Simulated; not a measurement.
# NiS: structure and electronic properties, part 3 of 4

This session takes NiS and sets out to find the equilibrium cell, compute bands, density of states and charges and compare with the cell as listed.

DFT PBEsol, scalar-relativistic, plane waves, PAW.

**4. Relaxing cell and atoms**

input.yaml

```yaml
crystal:
  lattice:
    - [3.4069804243, 0.0, 0.0]
    - [-1.7034902121, 2.9505315976, 0.0]
    - [0.0, 0.0, 5.0601526639]
  atoms:
    - { symbol: Ni, position: [0.0, 0.0, 0.0] }
    - { symbol: Ni, position: [0.0, 0.0, 0.5] }
    - { symbol: S, position: [0.3333333333, 0.6666666667, 0.25] }
    - { symbol: S, position: [0.6666666667, 0.3333333333, 0.75] }
basis:
  ecutwfc: 420
kpoints:
  mp_grid: { grid: [12, 12, 8] }
hamiltonian:
  xc: pbesol
scf:
  occupations: { method: gaussian, width: 0.1 }
output:
  forces: true
  stress: true
  eigenvalues: true
  write_density: true
  write_potential: true
  elf: true
  volumetric_format: npy
relax:
  adjacent_minimum: "off"
  f_tol: 0.005
  max_steps: 80
  cell: { stress_tol: 0.05 }
```

Started as:

```sh
$ dft run input.yaml --threads 1 --pin off --max-ram 2560MiB --backend cpu --events-out ev --progress --plain --runs-dir out
```

Log:

```text
Warning: RAYON_NUM_THREADS=1 ignored (pool sized by the plan → 1); use --threads N
Engine: dft, x86_64-unknown-linux-gnu
Pseudopotentials: kind: paw
Pseudopotential: Ni, paw, valence charge 18, recommended cutoff 420 eV (normal), Ni.paw
Pseudopotential: S, paw, valence charge 6, recommended cutoff 420 eV (normal), S.paw
Functional definition: PBEsol
  exchange = pbesol_x
  correlation = pbesol_c
Crystal: 4 atoms, lattice volume = 50.867 Å³
Basis set: ecut = 420 eV, 989 PW (Γ), exchange–correlation on 48×48×72 points (8 copies of the dense FFT grid, shifted against one another)
Bands: 29, of which v1, the nominal top of the filled ones, is band 24 counted from 1 (23 counted from 0)
Symmetry: 24 space group operations
Space group: P63/mmc (ITA 194), of the structure as read, at distance tolerance 3.7e-5 Å
k-points: 95 of 1152
Non-local potential: Ni, projectors of the file, l = 0: 3, l = 1: 2, l = 2: 3, l = 3: 1
Non-local potential: S, projectors of the file, l = 0: 2, l = 1: 2, l = 2: 2
PAW form: soft (Blöchl's): semilocal exchange-correlation on the pseudo side does not see the compensation charge
PAW frozen core: Ni, regenerated for the run's functional, and the local potential with it (the file was generated under x = pbe(κ = 0.804, μ = 0.2195149727645171), c = pbe(β = 0.06672455060314922))
PAW frozen core: S, regenerated for the run's functional, and the local potential with it (the file was generated under x = pbe(κ = 0.804, μ = 0.2195149727645171), c = pbe(β = 0.06672455060314922))
PAW one-centre angular grid: Ni, 590 points (default); XC on 64 Gauss nodes
PAW one-centre angular grid: S, 110 points (default); XC on 64 Gauss nodes
Initial density: superposition of atomic densities (neutral atoms: chi_scale 0, normalization atom), corrected by the library's trained network
Initial wavefunctions: pseudopotential atomic-orbital guess
Functional: x = pbesol(κ = 0.804, μ = 0.12345679012345678), c = pbesol(β = 0.046)
SCF iter   1: F=—  HF=-13381.258058 eV  |F-HF|=—  |Δ(HF+E_count)|=         —  Δρ=1.26e-2  dr2=3.41e-2  ethr=1.77e-3  ⟨swp⟩=5.1  Hψ=11127  notcnv=0
preconditioner: auto → Kerker (q_TF=auto, 2.702 Å⁻¹)  [metal: Δε(μ)=0.027 eV  Ē_g=8.243 eV  σ=0.100 eV  W_gap=0.15  n_scr=22 (ndim 8)  ℏωp=29.5 eV  f_vac=0.000  D(μ)=2.67/eV (n_scr^D=22)]
SCF iter   2: F=—  HF=-13381.249197 eV  |F-HF|=—  |Δ(HF+E_count)|=   8.86e-3  Δρ=3.96e-3  dr2=5.17e-3  ethr=7.10e-5  ⟨swp⟩=2.2  Hψ=5299  notcnv=0  defer=19
SCF iter   3: F=—  HF=-13381.248095 eV  |F-HF|=—  |Δ(HF+E_count)|=   1.10e-3  Δρ=1.39e-3  dr2=1.01e-3  ethr=1.08e-5  ⟨swp⟩=1.9  Hψ=4387  notcnv=0  defer=19
SCF iter   4: F=—  HF=-13381.247842 eV  |F-HF|=—  |Δ(HF+E_count)|=   2.53e-4  Δρ=3.31e-4  dr2=5.02e-5  ethr=2.09e-6  ⟨swp⟩=2.0  Hψ=3563  notcnv=0  defer=19
SCF iter   5: F=—  HF=-13381.247859 eV  |F-HF|=—  |Δ(HF+E_count)|=   1.72e-5  Δρ=1.01e-4  dr2=3.82e-6  ethr=1.05e-7  ⟨swp⟩=2.3  Hψ=4102  notcnv=0  defer=19
SCF iter   6: F=—  HF=-13381.247860 eV  |F-HF|=—  |Δ(HF+E_count)|=   4.72e-7  Δρ=2.91e-5  dr2=4.00e-7  ethr=7.96e-9  ⟨swp⟩=2.7  Hψ=4566  notcnv=0  defer=19
SCF iter   7: F=—  HF=-13381.247860 eV  |F-HF|=—  |Δ(HF+E_count)|=   3.27e-8  Δρ=1.57e-5  dr2=1.30e-7  ethr=2.08e-10  ⟨swp⟩=9.6  Hψ=18770  notcnv=0
SCF iter   8: F=-13381.247860 eV  HF=-13381.247860 eV  |F-HF|=5.28e-11  |Δ(HF+E_count)|=   2.03e-9  Δρ=2.82e-6  dr2=2.80e-9  ethr=2.08e-10  ⟨swp⟩=7.2  Hψ=16476  notcnv=0
SCF 1 converged in 8 iterations: F = -13381.247860 eV  dr2 = 2.80e-9
relax step   1: F+E_penalty+E_count = -13381.24785959 eV  Δ(F+E_penalty+E_count) = +0.000e0 eV  max|allowed force component| = 1.249e-16 eV/Å  Δτ_max = 0.0000 Å  P = +0.280 GPa  Ω = 50.867 Å³  (8 SCF iters, dr2 threshold 1.00e-7 eV, accepted)
Crystal: 4 atoms, lattice volume = 50.910 Å³
Initial density: handed on by an earlier stage of this run
Initial wavefunctions: those handed on with the density
iter 1 solved again at ethr=5.12e-8 eV; its pass at ethr=3.10e-3 eV (dr2=2.46e-5 eV) is discarded
SCF iter   1: F=—  HF=-13381.247995 eV  |F-HF|=—  |Δ(HF+E_count)|=         —  Δρ=2.51e-4  dr2=2.75e-5  ethr=5.12e-8  ⟨swp⟩=2.3  Hψ=12579  notcnv=0
preconditioner: auto → Kerker (q_TF=auto, 2.702 Å⁻¹)  [metal: Δε(μ)=0.023 eV  Ē_g=8.248 eV  σ=0.100 eV  W_gap=0.13  n_scr=22 (ndim 8)  ℏωp=29.4 eV  f_vac=0.000  D(μ)=2.67/eV (n_scr^D=22)]
SCF iter   2: F=—  HF=-13381.248006 eV  |F-HF|=—  |Δ(HF+E_count)|=   1.12e-5  Δρ=1.19e-4  dr2=8.18e-6  ethr=5.12e-8  ⟨swp⟩=1.0  Hψ=2755  notcnv=0
SCF iter   3: F=—  HF=-13381.248004 eV  |F-HF|=—  |Δ(HF+E_count)|=   2.16e-6  Δρ=4.24e-5  dr2=1.12e-6  ethr=1.70e-8  ⟨swp⟩=2.5  Hψ=4181  notcnv=0
iter 4 did not close the SCF: its close was put off for the readings that it lacked (scf_convergence_deferred on its scf_iter line)
SCF iter   4: F=-13381.248004 eV  HF=-13381.248004 eV  |F-HF|=1.88e-8  |Δ(HF+E_count)|=   2.00e-7  Δρ=1.37e-5  dr2=6.53e-8  ethr=2.33e-9  ⟨swp⟩=2.1  Hψ=3368  notcnv=0
iter 5 did not close the SCF: its close was put off for the readings that it lacked (scf_convergence_deferred on its scf_iter line)
SCF iter   5: F=-13381.248004 eV  HF=-13381.248004 eV  |F-HF|=7.28e-10  |Δ(HF+E_count)|=   9.38e-9  Δρ=3.92e-6  dr2=6.39e-9  ethr=1.36e-10  ⟨swp⟩=2.5  Hψ=4550  notcnv=0
SCF iter   6: F=-13381.248004 eV  HF=-13381.248004 eV  |F-HF|=2.36e-11  |Δ(HF+E_count)|=  5.97e-10  Δρ=1.20e-6  dr2=5.27e-10  ethr=1.33e-11  ⟨swp⟩=4.9  Hψ=14946  notcnv=0
SCF 2 converged in 6 iterations: F = -13381.248004 eV  dr2 = 5.27e-10
relax step   2: F+E_penalty+E_count = -13381.24800408 eV  Δ(F+E_penalty+E_count) = -1.445e-4 eV  max|allowed force component| = 1.249e-16 eV/Å  Δτ_max = 0.0000 Å  P = +0.144 GPa  Ω = 50.910 Å³  energy of the carried Pulay correction = -9.963e-6 eV  (6 SCF iters, dr2 threshold 4.00e-7 eV, accepted)
Crystal: 4 atoms, lattice volume = 50.955 Å³
iter 1 solved again at ethr=5.84e-8 eV; its pass at ethr=3.10e-3 eV (dr2=2.80e-5 eV) is discarded
SCF iter   1: F=—  HF=-13381.248043 eV  |F-HF|=—  |Δ(HF+E_count)|=         —  Δρ=2.70e-4  dr2=3.15e-5  ethr=5.84e-8  ⟨swp⟩=2.3  Hψ=12609  notcnv=0
preconditioner: auto → Kerker (q_TF=auto, 2.701 Å⁻¹)  [metal: Δε(μ)=0.023 eV  Ē_g=8.242 eV  σ=0.100 eV  W_gap=0.13  n_scr=22 (ndim 8)  ℏωp=29.4 eV  f_vac=0.000  D(μ)=2.67/eV (n_scr^D=22)]
SCF iter   2: F=—  HF=-13381.248054 eV  |F-HF|=—  |Δ(HF+E_count)|=   1.10e-5  Δρ=1.28e-4  dr2=9.41e-6  ethr=5.84e-8  ⟨swp⟩=1.0  Hψ=2755  notcnv=0
SCF iter   3: F=—  HF=-13381.248051 eV  |F-HF|=—  |Δ(HF+E_count)|=   2.48e-6  Δρ=4.40e-5  dr2=1.22e-6  ethr=1.96e-8  ⟨swp⟩=2.4  Hψ=4177  notcnv=0
iter 4 did not close the SCF: its close was put off for the readings that it lacked (scf_convergence_deferred on its scf_iter line)
SCF iter   4: F=-13381.248051 eV  HF=-13381.248051 eV  |F-HF|=2.39e-8  |Δ(HF+E_count)|=   2.19e-7  Δρ=1.51e-5  dr2=7.48e-8  ethr=2.54e-9  ⟨swp⟩=2.1  Hψ=3398  notcnv=0
iter 5 did not close the SCF: its close was put off for the readings that it lacked (scf_convergence_deferred on its scf_iter line)
SCF iter   5: F=-13381.248051 eV  HF=-13381.248051 eV  |F-HF|=8.17e-10  |Δ(HF+E_count)|=   1.08e-8  Δρ=4.18e-6  dr2=7.19e-9  ethr=1.56e-10  ⟨swp⟩=2.4  Hψ=4423  notcnv=0
SCF iter   6: F=-13381.248051 eV  HF=-13381.248051 eV  |F-HF|=2.73e-11  |Δ(HF+E_count)|=  6.18e-10  Δρ=1.26e-6  dr2=5.91e-10  ethr=1.50e-11  ⟨swp⟩=5.0  Hψ=15024  notcnv=0
SCF 3 converged in 6 iterations: F = -13381.248051 eV  dr2 = 5.91e-10
relax step   3: F+E_penalty+E_count = -13381.24805088 eV  Δ(F+E_penalty+E_count) = -4.680e-5 eV  max|allowed force component| = 8.789e-17 eV/Å  Δτ_max = 0.0000 Å  P = +0.001 GPa  Ω = 50.955 Å³  energy of the carried Pulay correction = -2.057e-5 eV  (6 SCF iters, dr2 threshold 2.04e-7 eV, accepted)
Initial wavefunctions: pseudopotential atomic-orbital guess (no wavefunctions were taken with the density)
iter 1 solved again at ethr=1.58e-7 eV; its pass at ethr=3.10e-3 eV (dr2=7.58e-5 eV) is discarded
SCF iter   1: F=—  HF=-13381.248053 eV  |F-HF|=—  |Δ(HF+E_count)|=         —  Δρ=4.81e-5  dr2=2.58e-8  ethr=1.58e-7  ⟨swp⟩=3.0  Hψ=18719  notcnv=0
eigensolver tolerance schedule: the retry pair's looser diagonalisation over-reported the residual by 2938.49 of it (diagonalisation noise at 0.18 of the residual, at the tolerance the schedule requests for it); recorded, not acted on — ethr = c·dr2/N_el stays at c = 1.0e-1
preconditioner: auto → Kerker (q_TF=auto, 2.701 Å⁻¹)  [metal: Δε(μ)=0.023 eV  Ē_g=8.243 eV  σ=0.100 eV  W_gap=0.13  n_scr=22 (ndim 8)  ℏωp=29.4 eV  f_vac=0.000  D(μ)=2.67/eV (n_scr^D=22)]
SCF iter   2: F=—  HF=-13381.248067 eV  |F-HF|=—  |Δ(HF+E_count)|=   1.39e-5  Δρ=2.44e-5  dr2=6.61e-9  ethr=5.37e-11  ⟨swp⟩=2.6  Hψ=5353  notcnv=0
SCF iter   3: F=—  HF=-13381.248068 eV  |F-HF|=—  |Δ(HF+E_count)|=   5.42e-7  Δρ=1.76e-6  dr2=6.75e-10  ethr=1.38e-11  ⟨swp⟩=2.2  Hψ=3802  notcnv=0
SCF iter   4: F=—  HF=-13381.248068 eV  |F-HF|=—  |Δ(HF+E_count)|=  5.26e-10  Δρ=4.24e-7  dr2=5.73e-11  ethr=1.41e-12  ⟨swp⟩=2.0  Hψ=3505  notcnv=0
iter 5 did not close the SCF: its close was put off for the readings that it lacked (scf_convergence_deferred on its scf_iter line)
SCF iter   5: F=-13381.248068 eV  HF=-13381.248068 eV  |F-HF|=0.00e0  |Δ(HF+E_count)|=  7.28e-12  Δρ=1.30e-7  dr2=9.73e-12  ethr=1.00e-12  ⟨swp⟩=1.0  Hψ=2755  notcnv=0
iter 6 did not close the SCF: its close was put off for the readings that it lacked (scf_convergence_deferred on its scf_iter line)
SCF iter   6: F=-13381.248068 eV  HF=-13381.248068 eV  |F-HF|=1.82e-12  |Δ(HF+E_count)|=  1.82e-12  Δρ=4.77e-8  dr2=8.57e-13  ethr=1.00e-12  ⟨swp⟩=1.0  Hψ=2755  notcnv=0
iter 7 did not close the SCF: its close was put off for the readings that it lacked (scf_convergence_deferred on its scf_iter line)
SCF iter   7: F=-13381.248068 eV  HF=-13381.248068 eV  |F-HF|=5.46e-12  |Δ(HF+E_count)|=  5.46e-12  Δρ=1.92e-8  dr2=1.11e-13  ethr=1.00e-12  ⟨swp⟩=1.0  Hψ=2755  notcnv=0
iter 8 did not close the SCF: its close was put off for the readings that it lacked (scf_convergence_deferred on its scf_iter line)
SCF iter   8: F=-13381.248068 eV  HF=-13381.248068 eV  |F-HF|=1.82e-12  |Δ(HF+E_count)|=  3.64e-12  Δρ=7.53e-9  dr2=1.84e-14  ethr=1.00e-12  ⟨swp⟩=1.0  Hψ=2755  notcnv=0
SCF iter   9: F=-13381.248068 eV  HF=-13381.248068 eV  |F-HF|=5.46e-12  |Δ(HF+E_count)|=    0.00e0  Δρ=5.17e-9  dr2=8.44e-15  ethr=1.00e-12  ⟨swp⟩=2.0  Hψ=8161  notcnv=0
SCF 4 converged in 9 iterations: F = -13381.248068 eV  dr2 = 8.44e-15
relax step   4: F+E_penalty+E_count = -13381.24806789 eV  Δ(F+E_penalty+E_count) = -1.702e-5 eV  max|allowed force component| = 4.626e-17 eV/Å  Δτ_max = 0.0000 Å  P = +0.001 GPa  Ω = 50.955 Å³  stress off target by 3.08e-3 GPa  SCF on the basis re-selected at this cell (its energy is not comparable with the rows above)  (9 SCF iters)
basis re-selected at this cell: Δ(F+E_penalty+E_count) = -1.702e-5 eV, ΔP = -0.000 GPa vs the last step (what re-selecting the basis moved, of the pressure what is left beyond the Pulay correction that the steps carried, after the strain that the cell walked since its last selection, with what the two solves' SCF thresholds leave and, on support functions, any second-order correction that the steps lacked; it is no measure of the basis error at this ecutwfc). This SCF's stress stands 3.08e-3 GPa from its target on what of the cell is left free (relax.cell.stress_tol is 5.00e-2 GPa) and its largest allowed force component is 4.63e-17 eV/Å (relax.f_tol is 5.00e-3 eV/Å): within both
SCF converged after 9 iterations
Free energy (F): -13381.248068 eV
Harris-Foulkes:  -13381.248068 eV  (|F-HF|=5.46e-12)
Internal energy: -13381.234729 eV  (E = F + TS)
E sigma→0 (E₀):  -13381.241398 eV
Entropy (-TS):   -0.013339 eV (-3.335 meV/atom)
Fermi energy:    14.087878 eV
--- Per-component energies (eV) ---
  E_band       = -650.441529
  E_kinetic    = 784.203499
  E_local      = -8832.633154  (includes V_loc(G=0)·N_el)
  E_nonlocal   = 1341.202119
  E_hartree    = 3761.375738
  E_xc         = -362.320328
  E_vxc        = -395.046912  (∫ρ·V_xc dr)
  E_paw        = -4366.014308  (= ΣΔE_a)
  E_vpaw       = -1070.919511  (= ΣTr[D̂ρ^β])
  E_aug_tail   = 0.000945  (compensation charges beyond the density's cutoff)
  E_ewald      = -5707.567716
  E_core_change = 0.518476  (= ΣΔE_core)
  E_smearing   = -0.013339  (= −TS)
  E_closure    = -0.000000  (closes the sum)
  Σ components = -13381.248068   (vs F -13381.248068, Δ=0.00e0)
--- Forces (eV/Å), atoms counted from 1 ---
  atom   1  Ni    -0.00000000     0.00000000    -0.00000000
  atom   2  Ni     0.00000000     0.00000000     0.00000000
  atom   3  S     -0.00000000     0.00000000     0.00000000
  atom   4  S      0.00000000    -0.00000000     0.00000000
  max |Σ_I F_I| component: 3.70e-17 eV/Å
--- Stress (GPa, compression-positive) ---
       -0.000084       0.000000       0.000000
        0.000000      -0.000084      -0.000000
        0.000000       0.000000       0.003079
  P = ⅓ Tr σ = 0.0010 GPa (0.010 kbar)
--- Band table (eV; the first three rows and the last of 95) ---
  k-point 0: bands = ["-89.1094", "-89.1002", "-49.7282", "-49.6720", "-49.6720", "-49.6625", "-49.6625", "-49.6284", "-2.2157", "0.5589", "5.9188", "8.8003", "8.8003", "10.5315", "11.3006", "11.3006", "11.5551", "11.5551", "12.3324", "12.3324", "12.5797", "12.5797", "13.4496", "13.8456", "15.7241", "15.7241", "17.3014", "18.8911", "20.5093"]
  k-point 1: bands = ["-89.1090", "-89.1006", "-49.7245", "-49.6717", "-49.6717", "-49.6629", "-49.6629", "-49.6322", "-2.1455", "0.3745", "6.2001", "8.8559", "8.8559", "10.5372", "11.2090", "11.2090", "11.3368", "11.3368", "12.3283", "12.3283", "12.9091", "12.9091", "13.1568", "13.6921", "15.6646", "15.6646", "17.4897", "19.1560", "20.5306"]
  k-point 2: bands = ["-89.1080", "-89.1016", "-49.7137", "-49.6706", "-49.6706", "-49.6639", "-49.6639", "-49.6431", "-1.9377", "-0.0769", "6.9352", "9.0215", "9.0215", "10.4509", "10.6536", "10.6536", "11.4419", "11.4419", "12.2053", "12.2053", "12.5662", "13.3130", "13.5291", "13.5291", "15.4818", "15.4818", "17.9846", "19.6695", "20.6186"]
  k-point 94: bands = ["-89.1046", "-89.1046", "-49.6779", "-49.6779", "-49.6702", "-49.6702", "-49.6701", "-49.6701", "0.4194", "0.4194", "7.0410", "7.0410", "7.5153", "7.5153", "9.6434", "9.6434", "11.9337", "11.9337", "12.0118", "12.0118", "12.5960", "12.5960", "12.7790", "12.7790", "15.6122", "15.6122", "19.8137", "19.8137", "20.5782"]
--- Relaxed structure (3 steps of the walk, 3 accepted, 1 SCFs on fresh bases) ---
  F+E_penalty+E_count = -13381.24806789 eV   max|allowed force component| = 4.626e-17 eV/Å   (the final SCF, on the basis selected at the relaxed cell)
  cell:  # Å, volume = 50.9554 Å³
    - [3.405440763776981, -2.8854475771026776e-11, -1.1737187589745557e-30]
    - [-1.7027203818635017, 2.949198212528374, 1.2002163593768298e-19]
    - [8.219453654311089e-34, 2.0583673847201497e-19, 5.073563490382156]
  atoms:
    - { symbol: Ni, position: [5.9608440591246e-35, 3.66316318496573e-35, -3.171725690753613e-36] }
    - { symbol: Ni, position: [5.416677968589101e-35, 3.009265538105056e-35, 0.5] }
    - { symbol: S, position: [0.33333333333333337, 0.6666666666666666, 0.25] }
    - { symbol: S, position: [0.6666666666666667, 0.3333333333333333, 0.75] }
```

Wall time 32 s (1 thread of Intel Xeon Platinum 8259CL at 2.50GHz (Skylake/Cascade Lake), shared host); peak memory 0.48 GiB.

Relaxation path:

```csv
step,energy from step 1 (eV/cell),largest force component (eV/Å),pressure (GPa),volume (Å³)
1,0.0000,0.0000,0.28,50.87
2,-0.0001,0.0000,0.14,50.91
3,-0.0002,0.0000,0.00,50.96
4,-0.0002,0.0000,0.00,50.96
```

Step 1 is the start. Step 4 repeats the geometry before it on a plane-wave basis chosen anew for that cell, so its energy need not be comparable with the rows above.

|  | before | after | change |
| --- | --- | --- | --- |
| a (Å) | 3.407 | 3.405 | 0.0 % |
| b (Å) | 3.407 | 3.405 | 0.0 % |
| c (Å) | 5.060 | 5.074 | +0.3 % |
| volume (Å³/atom) | 12.72 | 12.74 | +0.2 % |
| shortest distance (Å) | 2.339 | 2.340 | 0.0 % |
| space group (0.01 Å) | P6_3/mmc | P6_3/mmc | same |

Forces and stress were held to the start's 24 operations: a distortion of lower symmetry was not tested.

Density in a lattice plane of the grid's cell (edges 3.41 and 5.07 Å, at 0.000 of the third edge), which holds Ni.

Values in e/Å³, 12 rows by 8 columns:
```
14.40  4.32  0.54  0.26  0.23  0.26  0.54  4.32
 0.93  0.54  0.33  0.35  0.38  0.35  0.33  0.54
 0.30  0.28  0.30  0.40  0.47  0.40  0.30  0.28
 0.93  0.54  0.33  0.35  0.38  0.35  0.33  0.54
14.40  4.32  0.54  0.26  0.23  0.26  0.54  4.32
60.75 14.36  0.91  0.22  0.18  0.22  0.91 14.36
14.40  4.32  0.54  0.26  0.23  0.26  0.54  4.32
 0.93  0.54  0.33  0.35  0.38  0.35  0.33  0.54
 0.30  0.28  0.30  0.40  0.47  0.40  0.30  0.28
 0.93  0.54  0.33  0.35  0.38  0.35  0.33  0.54
14.40  4.32  0.54  0.26  0.23  0.26  0.54  4.32
60.75 14.36  0.91  0.22  0.18  0.22  0.91 14.36
```
Columns run along the first of these edges and rows up along the second, over one cell in 8 and 12 even steps from the bottom left corner. Atoms in the plane (fractional): Ni at (0.00, 1.00), Ni at (0.00, 0.50).

ELF in the same plane.

Ten even steps from ' ' (0.15) to '@' (0.73):
```
##**--..      ......      ..--**
==--..    ..--======--..    ..--
....    ..--**######**--..    ..
      ..--**%%%%%%%%##**--..    
      ::==**%%@@@@@@%%**==::    
      ..--**%%%%%%%%##**--..    
....    ..--**######**--..    ..
==--..    ..--======--..    ..--
##**--..      ......      ..--**
@@%%==::                  ::==%%
##**--..      ......      ..--**
==--..    ..--======--..    ..--
....    ..--**######**--..    ..
      ..--**##%%%%%%%%**--..    
      ::==**%%@@@@@@%%**==::    
      ..--**##%%%%%%%%**--..    
....    ..--**######**--..    ..
==--..    ..--======--..    ..--
##**--..      ......      ..--**
@@%%==::                  ::==%%
```
Columns run along the first of these edges and rows up along the second, over one cell in 16 and 20 even steps from the bottom left corner. Atoms in the plane (fractional): Ni at (0.00, 1.00), Ni at (0.00, 0.50).

Both are smooth fields of the valence electrons: close to the nuclei they are not physical.

Maxima of ELF outside the ion cores: 0.86 in the shell around S, 0.7 Å from S.

(Part 3 of 4 ends here.)
